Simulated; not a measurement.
**Zr⁺ in [Kr] 4d2 5s1: an all-electron calculation**

What are the levels of the zirconium ion Zr+, how large are its shells, and how does its energy divide?

The numbers are computed with a radial shooting solver on a logarithmic mesh, Libxc functionals (scalar-relativistic Kohn-Sham, SCAN, spin-unpolarised, spherical densities, finite nucleus), except any that are marked as measured or tabulated.

### 1 The atom as given

| Item | Value |
| --- | --- |
| element | zirconium (Z = 40) |
| charge | +1 |
| electrons | 39 |
| configuration | [Kr] 4d2 5s1 |
| nuclear rms radius | 4.2694 fm |

The outer shells:

Zr⁺
```
[Kr] core
4d [↑ ][↑ ][  ][  ][  ]
5s [↑ ]
```

### 2 Self-consistent calculation

The run's settings:

```text
Z 40
configuration [Kr] 4d2 5s1 5p0 6s0 4f0 5d0
relativity scalar-relativistic
functional scan,scan
spin unpolarised
nucleus finite rms 4.2694 fm
c 137.035999084
```

Q: Predict the outcome of this run.

The runs gave:

```
                        quantity                value
                    total energy  -3599.05954 hartree
exchange-correlation share of it               3.18 %
                            −T/E               1.0282
          highest occupied level        4d, -9.821 eV
    most extended occupied level  5s, <r> = 3.46 bohr
 radius at density 0.001 e/bohr³            4.51 bohr
    maxima of the radial density                    3
         ionisation energy, NIST     13.130 (exp.) eV
```

**Reading.** The radial density shows 3 maxima for 5 occupied principal shells; where shells overlap, one shows as a shoulder or not at all. −T/E is 1.028: with relativity the kinetic term as defined here no longer equals −E. The top level binds by 9.821 eV, 75 % of the NIST ionisation energy of 13.130 eV; the potential of a semilocal functional falls off too fast, so its top eigenvalue is too shallow. Spin polarisation and multiplet splitting are left out.

**Sources of the measured values.**

From NIST: ionisation energy of Zr⁺ 13.13 eV.

The run behind this took 0.12 s (wall time) on one thread (processor not recorded).
